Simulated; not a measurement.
# SnGe5Te6: what a guessed cell relaxes into, part 2 of 3

The task: take a trial cell of SnGe5Te6 to zero force and stress.

DFT PBE, scalar-relativistic, plane waves, PAW. Earlier steps stand in the parts before.

## (3) Coarse relaxation

input.yaml

```yaml
crystal:
  lattice:
    - [4.27683152, 0.0, 0.0]
    - [0.0, 4.27683152, 0.0]
    - [0.0, 0.0, 18.14505941]
  atoms:
    - { symbol: Sn, position: [0.0, 0.0, 0.0] }
    - { symbol: Ge, position: [0.5, 0.5, 0.16666667] }
    - { symbol: Ge, position: [0.0, 0.0, 0.33333333] }
    - { symbol: Ge, position: [0.5, 0.5, 0.5] }
    - { symbol: Ge, position: [0.0, 0.0, 0.66666667] }
    - { symbol: Ge, position: [0.5, 0.5, 0.83333333] }
    - { symbol: Te, position: [0.0, 0.0, 0.16666667] }
    - { symbol: Te, position: [0.5, 0.5, 0.33333333] }
    - { symbol: Te, position: [0.0, 0.0, 0.5] }
    - { symbol: Te, position: [0.5, 0.5, 0.66666667] }
    - { symbol: Te, position: [0.0, 0.0, 0.83333333] }
    - { symbol: Te, position: [0.5, 0.5, 0.0] }
basis:
  ecutwfc: 420
kpoints:
  mp_grid: { grid: [4, 4, 1] }
hamiltonian:
  xc: pbe
scf:
  occupations: { method: gaussian, width: 0.1 }
  lower_state_search: "off"
output:
  forces: true
  stress: true
  eigenvalues: true
relax:
  adjacent_minimum: "off"
  f_tol: 0.04
  max_steps: 70
  cell: { stress_tol: 0.4 }
```

The run is started by

```console
$ dft run input.yaml --threads 1 --pin off --max-ram 2560MiB --backend cpu --events-out ev --progress --plain --runs-dir out
```

The log of the run:

```text
Warning: RAYON_NUM_THREADS=1 ignored (pool sized by the plan → 1); use --threads N
Engine: dft, x86_64-unknown-linux-gnu
Pseudopotentials: kind: paw
Pseudopotential: Sn, paw, valence charge 14, recommended cutoff 420 eV (normal), Sn.paw
Pseudopotential: Ge, paw, valence charge 14, recommended cutoff 420 eV (normal), Ge.paw
Pseudopotential: Te, paw, valence charge 16, recommended cutoff 420 eV (normal), Te.paw
Functional definition: PBE
  parameter kappa = 0.804
  parameter beta = 0.06672455060314922
  exchange = pbe_x(kappa = kappa, mu = beta*pi^2/3)
  correlation = pbe_c(beta = beta)
Crystal: 12 atoms, lattice volume = 331.897 Å³
Basis set: ecut = 420 eV, 6461 PW (Γ), exchange–correlation on 60×60×250 points (8 copies of the dense FFT grid, shifted against one another)
Bands: 108, of which v1, the nominal top of the filled ones, is band 90 counted from 1 (89 counted from 0)
Symmetry: 16 space group operations
Space group: P4/mmm (ITA 123), of the structure as read, at distance tolerance 6.9e-5 Å
k-points: 6 of 16
Non-local potential: Sn, projectors of the file, l = 0: 2, l = 1: 2, l = 2: 2, l = 3: 2
Non-local potential: Ge, projectors of the file, l = 0: 2, l = 1: 2, l = 2: 3, l = 3: 1
Non-local potential: Te, projectors of the file, l = 0: 2, l = 1: 2, l = 2: 2, l = 3: 2
PAW form: soft (Blöchl's): semilocal exchange-correlation on the pseudo side does not see the compensation charge
PAW one-centre angular grid: Sn, 590 points (default); XC on 64 Gauss nodes
PAW one-centre angular grid: Ge, 590 points (default); XC on 64 Gauss nodes
PAW one-centre angular grid: Te, 590 points (default); XC on 64 Gauss nodes
Initial density: superposition of atomic densities (neutral atoms: chi_scale 0, normalization atom), corrected by the library's trained network
Initial wavefunctions: pseudopotential atomic-orbital guess
Functional: x = pbe(κ = 0.804, μ = 0.2195149727645171), c = pbe(β = 0.06672455060314922)
SCF iter   1: F=—  HF=-69380.106707 eV  |F-HF|=—  |Δ(HF+E_count)|=         —  Δρ=1.38e-3  dr2=1.84e-2  ethr=1.77e-3  ⟨swp⟩=6.3  Hψ=2431  notcnv=0  defer=3
preconditioner: auto → Resta (q_TF=auto, 2.464 Å⁻¹)  ε∞=4.6  [insulator: Δε(μ)=0.681 eV  Ē_g=8.304 eV  σ=0.100 eV  W_gap=1.00  n_scr=86 (ndim 8)  ℏωp=15.8 eV  f_vac=0.007  D(μ)=0.00/eV (n_scr^D=0)  ε∞_Penn≈4.6]
SCF iter   2: F=—  HF=-69380.099059 eV  |F-HF|=—  |Δ(HF+E_count)|=   7.65e-3  Δρ=7.71e-4  dr2=4.39e-3  ethr=1.02e-5  ⟨swp⟩=2.8  Hψ=1320  notcnv=0  defer=3
SCF iter   3: F=—  HF=-69380.099022 eV  |F-HF|=—  |Δ(HF+E_count)|=   3.72e-5  Δρ=4.04e-4  dr2=2.25e-3  ethr=2.44e-6  ⟨swp⟩=2.0  Hψ=646  notcnv=0  defer=3
SCF iter   4: F=—  HF=-69380.099000 eV  |F-HF|=—  |Δ(HF+E_count)|=   2.24e-5  Δρ=1.46e-4  dr2=1.85e-4  ethr=1.25e-6  ⟨swp⟩=2.0  Hψ=667  notcnv=0  defer=3
SCF iter   5: F=—  HF=-69380.099003 eV  |F-HF|=—  |Δ(HF+E_count)|=   3.48e-6  Δρ=6.03e-5  dr2=1.15e-5  ethr=1.03e-7  ⟨swp⟩=2.0  Hψ=745  notcnv=0  defer=3
SCF iter   6: F=—  HF=-69380.098935 eV  |F-HF|=—  |Δ(HF+E_count)|=   6.87e-5  Δρ=1.69e-5  dr2=1.09e-6  ethr=6.38e-9  ⟨swp⟩=2.0  Hψ=1129  notcnv=0  defer=3
SCF iter   7: F=—  HF=-69380.098934 eV  |F-HF|=—  |Δ(HF+E_count)|=   2.31e-7  Δρ=6.75e-6  dr2=1.42e-7  ethr=6.05e-10  ⟨swp⟩=2.0  Hψ=1121  notcnv=0  defer=3
SCF iter   8: F=-69380.098934 eV  HF=-69380.098934 eV  |F-HF|=1.22e-8  |Δ(HF+E_count)|=   1.59e-9  Δρ=2.43e-6  dr2=1.87e-8  ethr=5.56e-11  ⟨swp⟩=9.8  Hψ=2963  notcnv=0
SCF 1 converged in 8 iterations: F = -69380.098934 eV  dr2 = 1.87e-8
relax step   1: F+E_penalty+E_count = -69380.09893433 eV  Δ(F+E_penalty+E_count) = +0.000e0 eV  max|allowed force component| = 5.076e-1 eV/Å  Δτ_max = 0.0000 Å  P = +0.966 GPa  Ω = 331.897 Å³  (8 SCF iters, dr2 threshold 1.00e-7 eV, accepted)
Crystal: 12 atoms, lattice volume = 342.054 Å³
Basis set: ecut = 420 eV, 6717 PW (Γ), exchange–correlation on 60×60×250 points (8 copies of the dense FFT grid, shifted against one another)
Initial density: handed on by an earlier stage of this run
Initial wavefunctions: those handed on with the density
iter 1 solved again at ethr=2.07e-5 eV; its pass at ethr=3.10e-3 eV (dr2=3.73e-2 eV) is discarded
SCF iter   1: F=—  HF=-69380.197301 eV  |F-HF|=—  |Δ(HF+E_count)|=         —  Δρ=2.96e-3  dr2=3.87e-2  ethr=2.07e-5  ⟨swp⟩=2.0  Hψ=3369  notcnv=0
preconditioner: auto → Resta (q_TF=auto, 2.451 Å⁻¹)  ε∞=4.6  [insulator: Δε(μ)=0.552 eV  Ē_g=8.160 eV  σ=0.100 eV  W_gap=1.00  n_scr=86 (ndim 8)  ℏωp=15.6 eV  f_vac=0.010  D(μ)=0.00/eV (n_scr^D=0)  ε∞_Penn≈4.6]
SCF iter   2: F=—  HF=-69380.193111 eV  |F-HF|=—  |Δ(HF+E_count)|=   4.19e-3  Δρ=1.76e-3  dr2=1.25e-2  ethr=2.07e-5  ⟨swp⟩=1.5  Hψ=659  notcnv=0
SCF iter   3: F=—  HF=-69380.193490 eV  |F-HF|=—  |Δ(HF+E_count)|=   3.78e-4  Δρ=5.41e-4  dr2=1.96e-2  ethr=6.93e-6  ⟨swp⟩=2.0  Hψ=762  notcnv=0
SCF iter   4: F=—  HF=-69380.192248 eV  |F-HF|=—  |Δ(HF+E_count)|=   1.24e-3  Δρ=1.99e-4  dr2=2.14e-4  ethr=6.93e-6  ⟨swp⟩=1.7  Hψ=665  notcnv=0
SCF iter   5: F=—  HF=-69380.192169 eV  |F-HF|=—  |Δ(HF+E_count)|=   7.89e-5  Δρ=6.25e-5  dr2=1.64e-5  ethr=1.19e-7  ⟨swp⟩=2.0  Hψ=1008  notcnv=0
SCF iter   6: F=—  HF=-69380.192171 eV  |F-HF|=—  |Δ(HF+E_count)|=   1.47e-6  Δρ=2.46e-5  dr2=2.61e-6  ethr=9.12e-9  ⟨swp⟩=2.0  Hψ=1008  notcnv=0
SCF iter   7: F=-69380.192173 eV  HF=-69380.192172 eV  |F-HF|=3.12e-7  |Δ(HF+E_count)|=   1.82e-6  Δρ=8.39e-6  dr2=3.06e-7  ethr=6.67e-10  ⟨swp⟩=7.0  Hψ=2663  notcnv=0
SCF 2 converged in 7 iterations: F = -69380.192173 eV  dr2 = 3.06e-7
relax step   2: F+E_penalty+E_count = -69380.19217278 eV  Δ(F+E_penalty+E_count) = -9.324e-2 eV  max|allowed force component| = 3.197e-1 eV/Å  Δτ_max = 0.1946 Å  P = -0.409 GPa  Ω = 342.054 Å³  energy of the carried Pulay correction = -1.692e-3 eV  (7 SCF iters, dr2 threshold 1.20e-6 eV, accepted)
Crystal: 12 atoms, lattice volume = 339.198 Å³
Basis set: ecut = 420 eV, 6621 PW (Γ), exchange–correlation on 60×60×250 points (8 copies of the dense FFT grid, shifted against one another)
iter 1 solved again at ethr=2.86e-6 eV; its pass at ethr=3.10e-3 eV (dr2=5.15e-3 eV) is discarded
SCF iter   1: F=—  HF=-69380.229476 eV  |F-HF|=—  |Δ(HF+E_count)|=         —  Δρ=1.05e-3  dr2=4.55e-3  ethr=2.86e-6  ⟨swp⟩=2.0  Hψ=3168  notcnv=0
preconditioner: auto → Resta (q_TF=auto, 2.455 Å⁻¹)  ε∞=4.6  [insulator: Δε(μ)=0.559 eV  Ē_g=8.191 eV  σ=0.100 eV  W_gap=1.00  n_scr=86 (ndim 8)  ℏωp=15.6 eV  f_vac=0.007  D(μ)=0.00/eV (n_scr^D=0)  ε∞_Penn≈4.6]
SCF iter   2: F=—  HF=-69380.228977 eV  |F-HF|=—  |Δ(HF+E_count)|=   4.99e-4  Δρ=6.16e-4  dr2=1.35e-3  ethr=2.53e-6  ⟨swp⟩=1.3  Hψ=650  notcnv=0
SCF iter   3: F=—  HF=-69380.229023 eV  |F-HF|=—  |Δ(HF+E_count)|=   4.61e-5  Δρ=1.58e-4  dr2=1.82e-3  ethr=7.49e-7  ⟨swp⟩=2.0  Hψ=759  notcnv=0
SCF iter   4: F=—  HF=-69380.228906 eV  |F-HF|=—  |Δ(HF+E_count)|=   1.18e-4  Δρ=7.42e-5  dr2=3.29e-5  ethr=7.49e-7  ⟨swp⟩=1.7  Hψ=670  notcnv=0
SCF iter   5: F=—  HF=-69380.228869 eV  |F-HF|=—  |Δ(HF+E_count)|=   3.66e-5  Δρ=2.05e-5  dr2=2.18e-6  ethr=1.83e-8  ⟨swp⟩=2.0  Hψ=963  notcnv=0
SCF iter   6: F=-69380.228870 eV  HF=-69380.228869 eV  |F-HF|=1.02e-7  |Δ(HF+E_count)|=   3.74e-7  Δρ=8.01e-6  dr2=2.59e-7  ethr=6.67e-10  ⟨swp⟩=6.5  Hψ=2744  notcnv=0
SCF 3 converged in 6 iterations: F = -69380.228870 eV  dr2 = 2.59e-7
relax step   3: F+E_penalty+E_count = -69380.22886952 eV  Δ(F+E_penalty+E_count) = -3.670e-2 eV  max|allowed force component| = 1.664e-2 eV/Å  Δτ_max = 0.0755 Å  P = -0.120 GPa  Ω = 339.198 Å³  energy of the carried Pulay correction = -1.221e-3 eV  (6 SCF iters, dr2 threshold 1.20e-6 eV, accepted)
Initial wavefunctions: pseudopotential atomic-orbital guess (no wavefunctions were taken with the density)
iter 1 solved again at ethr=1.00e-7 eV; its pass at ethr=3.10e-3 eV (dr2=1.80e-4 eV) is discarded
SCF iter   1: F=—  HF=-69380.217834 eV  |F-HF|=—  |Δ(HF+E_count)|=         —  Δρ=5.19e-4  dr2=2.08e-5  ethr=1.00e-7  ⟨swp⟩=3.8  Hψ=3968  notcnv=0
preconditioner: auto → Resta (q_TF=auto, 2.455 Å⁻¹)  ε∞=4.6  [insulator: Δε(μ)=0.572 eV  Ē_g=8.193 eV  σ=0.100 eV  W_gap=1.00  n_scr=86 (ndim 8)  ℏωp=15.6 eV  f_vac=0.007  D(μ)=0.00/eV (n_scr^D=0)  ε∞_Penn≈4.6]
SCF iter   2: F=—  HF=-69380.226967 eV  |F-HF|=—  |Δ(HF+E_count)|=   9.13e-3  Δρ=2.62e-4  dr2=5.04e-6  ethr=1.16e-8  ⟨swp⟩=2.0  Hψ=812  notcnv=0
SCF iter   3: F=—  HF=-69380.229927 eV  |F-HF|=—  |Δ(HF+E_count)|=   2.96e-3  Δρ=1.29e-5  dr2=2.08e-7  ethr=2.80e-9  ⟨swp⟩=2.0  Hψ=805  notcnv=0
SCF iter   4: F=—  HF=-69380.229934 eV  |F-HF|=—  |Δ(HF+E_count)|=   6.67e-6  Δρ=2.35e-6  dr2=1.54e-7  ethr=1.15e-10  ⟨swp⟩=2.0  Hψ=917  notcnv=0
SCF iter   5: F=-69380.229934 eV  HF=-69380.229934 eV  |F-HF|=1.34e-8  |Δ(HF+E_count)|=   1.02e-7  Δρ=1.14e-6  dr2=4.68e-9  ethr=4.27e-12  ⟨swp⟩=5.3  Hψ=2518  notcnv=0
SCF 4 converged in 5 iterations: F = -69380.229934 eV  dr2 = 4.68e-9
relax step   4: F+E_penalty+E_count = -69380.22993388 eV  Δ(F+E_penalty+E_count) = -1.064e-3 eV  max|allowed force component| = 1.661e-2 eV/Å  Δτ_max = 0.0000 Å  P = -0.120 GPa  Ω = 339.198 Å³  stress off target by 2.30e-1 GPa  SCF on the basis re-selected at this cell (its energy is not comparable with the rows above)  (5 SCF iters)
basis re-selected at this cell: Δ(F+E_penalty+E_count) = -1.064e-3 eV, ΔP = -0.000 GPa vs the last step (what re-selecting the basis moved, of the pressure what is left beyond the Pulay correction that the steps carried, after the strain that the cell walked since its last selection, with what the two solves' SCF thresholds leave and, on support functions, any second-order correction that the steps lacked; it is no measure of the basis error at this ecutwfc). This SCF's stress stands 2.30e-1 GPa from its target on what of the cell is left free (relax.cell.stress_tol is 4.00e-1 GPa) and its largest allowed force component is 1.66e-2 eV/Å (relax.f_tol is 4.00e-2 eV/Å): within both
SCF converged after 5 iterations
Free energy (F): -69380.229934 eV
Harris-Foulkes:  -69380.229934 eV  (|F-HF|=1.34e-8)
Internal energy: -69380.229931 eV  (E = F + TS)
E sigma→0 (E₀):  -69380.229932 eV
Entropy (-TS):   -0.000003 eV (-0.000 meV/atom)
Fermi energy:    9.170560 eV
--- Per-component energies (eV) ---
  E_band       = -2364.866446
  E_kinetic    = 1809.968148
  E_local      = -19942.122392  (includes V_loc(G=0)·N_el)
  E_nonlocal   = 172.961752
  E_hartree    = 10389.389182
  E_xc         = -1503.270419
  E_vxc        = -1038.590728  (∫ρ·V_xc dr)
  E_paw        = -42180.177676  (= ΣΔE_a)
  E_vpaw       = -4145.861591  (= ΣTr[D̂ρ^β])
  E_aug_tail   = 0.000353  (compensation charges beyond the density's cutoff)
  E_ewald      = -18126.978880
  E_smearing   = -0.000003  (= −TS)
  E_closure    = 0.000000  (closes the sum)
  Σ components = -69380.229934   (vs F -69380.229934, Δ=0.00e0)
--- Forces (eV/Å), atoms counted from 1 ---
  atom   1  Sn     0.00000000     0.00000000     0.00000000
  atom   2  Ge    -0.00000000     0.00000000     0.01661427
  atom   3  Ge     0.00000000     0.00000000    -0.00933238
  atom   4  Ge     0.00000000     0.00000000     0.00000000
  atom   5  Ge     0.00000000     0.00000000     0.00933238
  atom   6  Ge    -0.00000000     0.00000000    -0.01661427
  atom   7  Te     0.00000000     0.00000000    -0.00347135
  atom   8  Te     0.00000000     0.00000000    -0.01587018
  atom   9  Te     0.00000000     0.00000000     0.00000000
  atom  10  Te     0.00000000     0.00000000     0.01587018
  atom  11  Te     0.00000000     0.00000000     0.00347135
  atom  12  Te     0.00000000     0.00000000     0.00000000
  max |Σ_I F_I| component: 8.67e-19 eV/Å
--- Stress (GPa, compression-positive) ---
       -0.065654       0.000000       0.000000
        0.000000      -0.065654       0.000000
        0.000000       0.000000      -0.230066
  P = ⅓ Tr σ = -0.1205 GPa (-1.205 kbar)
--- Band table (eV; the first three rows and the last of 6) ---
  k-point 0: bands = ["-27.8223", "-27.8167", "-27.8052", "-27.8051", "-27.8035", "-27.8035", "-27.8031", "-27.8004", "-27.8004", "-27.8004", "-27.8004", "-27.7956", "-27.7956", "-27.7949", "-27.7949", "-27.7605", "-27.7604", "-27.7602", "-27.7602", "-27.7601", "-27.7592", "-27.7592", "-27.7591", "-27.7591", "-27.7577", "-27.7577", "-27.7576", "-27.7576", "-27.7567", "-27.7567", "-15.9591", "-15.9580", "-15.9485", "-15.9454", "-15.9454", "-15.9363", "-15.9363", "-15.9351", "-15.9351", "-15.9265", "-15.9265", "-15.9238", "-15.9238", "-15.9238", "-15.9238", "-15.8809", "-15.8809", "-15.8798", "-15.8798", "-15.8580", "-15.8578", "-15.8572", "-15.8572", "-15.8571", "-15.8571", "-12.5238", "-12.5201", "-12.5188", "-12.4964", "-12.4964", "-3.8032", "-3.4558", "-3.4113", "-2.5594", "-2.4111", "-1.8123", "1.6496", "1.6682", "2.1005", "2.8329", "3.1989", "3.5757", "4.2452", "5.5251", "5.5251", "5.5661", "5.5769", "5.8887", "5.8887", "5.8901", "5.8901", "6.7211", "6.7211", "6.8883", "6.8883", "7.1602", "7.4455", "7.4455", "8.6200", "8.8906", "10.0100", "10.3060", "11.6291", "12.0320", "12.0676", "12.2458", "12.2458", "12.4907", "12.4907", "12.7883", "12.7883", "12.8702", "13.1868", "13.3209", "13.3960", "13.4238", "13.4674", "13.4674"]
  k-point 1: bands = ["-27.8223", "-27.8161", "-27.8050", "-27.8049", "-27.8037", "-27.8035", "-27.8028", "-27.8005", "-27.8005", "-27.8004", "-27.8004", "-27.7957", "-27.7957", "-27.7944", "-27.7944", "-27.7604", "-27.7604", "-27.7604", "-27.7603", "-27.7602", "-27.7591", "-27.7586", "-27.7586", "-27.7585", "-27.7578", "-27.7578", "-27.7576", "-27.7576", "-27.7569", "-27.7567", "-15.9600", "-15.9573", "-15.9481", "-15.9456", "-15.9454", "-15.9372", "-15.9372", "-15.9345", "-15.9345", "-15.9261", "-15.9261", "-15.9241", "-15.9241", "-15.9238", "-15.9238", "-15.8818", "-15.8818", "-15.8791", "-15.8791", "-15.8576", "-15.8575", "-15.8574", "-15.8574", "-15.8572", "-15.8571", "-12.5290", "-12.5188", "-12.5128", "-12.4981", "-12.4963", "-3.4186", "-3.0890", "-3.0537", "-2.3082", "-2.1697", "-1.7627", "0.7898", "0.8766", "1.1512", "1.7639", "1.9964", "2.8725", "3.9771", "5.8005", "5.8503", "6.0323", "6.3422", "6.3820", "6.3934", "6.4714", "6.7426", "6.8908", "7.1828", "7.3365", "7.4453", "7.5205", "7.8354", "8.4347", "8.5027", "8.6769", "10.1260", "10.1712", "10.4283", "10.5029", "10.6321", "10.7517", "10.8717", "11.0149", "11.5937", "11.7237", "11.7882", "11.8827", "12.3317", "12.5289", "12.5559", "12.7740", "13.2172", "13.5236"]
  k-point 2: bands = ["-27.8223", "-27.8156", "-27.8048", "-27.8047", "-27.8038", "-27.8035", "-27.8025", "-27.8007", "-27.8007", "-27.8004", "-27.8004", "-27.7959", "-27.7959", "-27.7939", "-27.7939", "-27.7605", "-27.7605", "-27.7604", "-27.7603", "-27.7602", "-27.7591", "-27.7580", "-27.7580", "-27.7579", "-27.7579", "-27.7578", "-27.7576", "-27.7576", "-27.7570", "-27.7567", "-15.9608", "-15.9568", "-15.9476", "-15.9459", "-15.9454", "-15.9380", "-15.9380", "-15.9339", "-15.9339", "-15.9256", "-15.9256", "-15.9244", "-15.9243", "-15.9238", "-15.9238", "-15.8826", "-15.8826", "-15.8785", "-15.8785", "-15.8577", "-15.8577", "-15.8572", "-15.8572", "-15.8571", "-15.8570", "-12.5343", "-12.5182", "-12.5062", "-12.4999", "-12.4962", "-2.4895", "-2.4053", "-2.3235", "-2.2538", "-2.2487", "-2.2011", "0.3066", "0.3733", "0.3954", "0.6646", "1.0774", "1.4208", "5.0843", "5.0940", "6.7984", "6.8439", "6.8618", "6.9875", "7.3508", "7.4191", "7.5416", "7.6148", "7.6163", "7.6606", "7.8984", "7.9464", "8.2562", "8.2975", "8.3005", "8.7800", "9.4625", "9.5181", "9.5370", "9.7025", "9.7367", "9.7394", "9.7803", "9.8061", "9.9975", "10.2528", "10.5423", "10.5560", "10.9364", "11.0834", "11.1771", "11.3845", "14.0634", "14.2471"]
  k-point 5: bands = ["-27.8229", "-27.8145", "-27.8044", "-27.8043", "-27.8038", "-27.8038", "-27.8023", "-27.8007", "-27.8007", "-27.8007", "-27.8007", "-27.7964", "-27.7963", "-27.7930", "-27.7930", "-27.7610", "-27.7610", "-27.7608", "-27.7598", "-27.7597", "-27.7584", "-27.7579", "-27.7579", "-27.7579", "-27.7579", "-27.7572", "-27.7572", "-27.7572", "-27.7570", "-27.7570", "-15.9622", "-15.9552", "-15.9468", "-15.9458", "-15.9458", "-15.9394", "-15.9394", "-15.9323", "-15.9323", "-15.9249", "-15.9248", "-15.9242", "-15.9242", "-15.9242", "-15.9242", "-15.8840", "-15.8839", "-15.8769", "-15.8769", "-15.8576", "-15.8576", "-15.8575", "-15.8575", "-15.8563", "-15.8561", "-12.5464", "-12.5067", "-12.5024", "-12.4991", "-12.4991", "-2.0124", "-1.9744", "-1.8747", "-1.8494", "-1.8419", "-1.7954", "1.0409", "1.0984", "1.1289", "1.4968", "1.8526", "2.5729", "3.5994", "3.5994", "3.9678", "3.9678", "4.0114", "4.0114", "4.8968", "4.8968", "5.0933", "5.0933", "5.4596", "5.4606", "5.7490", "5.7490", "7.3502", "7.3575", "7.4326", "7.5838", "11.3211", "11.4737", "11.6847", "11.6871", "11.6917", "11.6917", "13.2013", "13.2013", "13.2699", "13.2699", "13.8556", "13.8556", "14.2242", "14.2242", "14.4013", "14.4532", "14.4532", "14.7907"]
--- Relaxed structure (3 steps of the walk, 3 accepted, 1 SCFs on fresh bases) ---
  F+E_penalty+E_count = -69380.22993388 eV   max|allowed force component| = 1.661e-2 eV/Å   (the final SCF, on the basis selected at the relaxed cell)
  cell:  # Å, volume = 339.1980 Å³
    - [4.3392157850627875, -9.517401449966187e-34, 0.0]
    - [-9.517401449966187e-34, 4.3392157850627875, 0.0]
    - [0.0, 0.0, 18.01485485340566]
  atoms:
    - { symbol: Sn, position: [6.01009018423543e-37, 1.275311819581664e-36, 6.373538334520509e-20] }
    - { symbol: Ge, position: [0.5, 0.5, 0.16969752451254172] }
    - { symbol: Ge, position: [3.8420600909465993e-35, 7.080179412160273e-36, 0.33589124986491076] }
    - { symbol: Ge, position: [0.5, 0.5, 0.49999999999999994] }
    - { symbol: Ge, position: [3.947603138084392e-35, -2.7705049873670636e-36, 0.6641087501350892] }
    - { symbol: Ge, position: [0.5, 0.5, 0.8303024754874582] }
    - { symbol: Te, position: [4.251039398605546e-37, 4.9693184694044144e-36, 0.1732303131497963] }
    - { symbol: Te, position: [0.5, 0.5, 0.3342266818321989] }
    - { symbol: Te, position: [-3.0929976313992086e-36, 4.397626964074688e-38, 0.49999999999999994] }
    - { symbol: Te, position: [0.5, 0.5, 0.6657733181678009] }
    - { symbol: Te, position: [6.054066453876174e-36, 7.080179412160273e-36, 0.8267696868502036] }
    - { symbol: Te, position: [0.5, 0.5, 6.373538334520509e-20] }
```

Run time: 2 min. Hardware: 1 thread of Intel Xeon at 2.50GHz (Skylake/Cascade Lake), shared host; peak memory 0.73 GiB.

The steps of the relaxation:

| step | E - E(step 1) (eV/cell) | largest force component (eV/Å) | pressure (GPa) | volume (Å³) |
| --- | --- | --- | --- | --- |
| 1 | 0.0000 | 0.5076 | 0.97 | 331.90 |
| 2 | -0.0932 | 0.3197 | -0.41 | 342.05 |
| 3 | -0.1299 | 0.0166 | -0.12 | 339.20 |
| 4 | -0.1310 | 0.0166 | -0.12 | 339.20 |

Step 1 is the start. Step 4 repeats the geometry before it on a plane-wave basis chosen anew for that cell, so its energy need not be comparable with the rows above.

|  | before | after | change |
| --- | --- | --- | --- |
| a (Å) | 4.277 | 4.339 | +1.5 % |
| b (Å) | 4.277 | 4.339 | +1.5 % |
| c (Å) | 18.145 | 18.015 | -0.7 % |
| volume (Å³/atom) | 27.66 | 28.27 | +2.2 % |
| shortest distance (Å) | 3.024 | 2.930 | -3.1 % |
| space group (0.01 Å) | P4/mmm | P4/mmm | same |

The run keeps the 16 symmetry operations of the start, so it could not have lowered the symmetry.

(Part 2 of 3 ends here.)
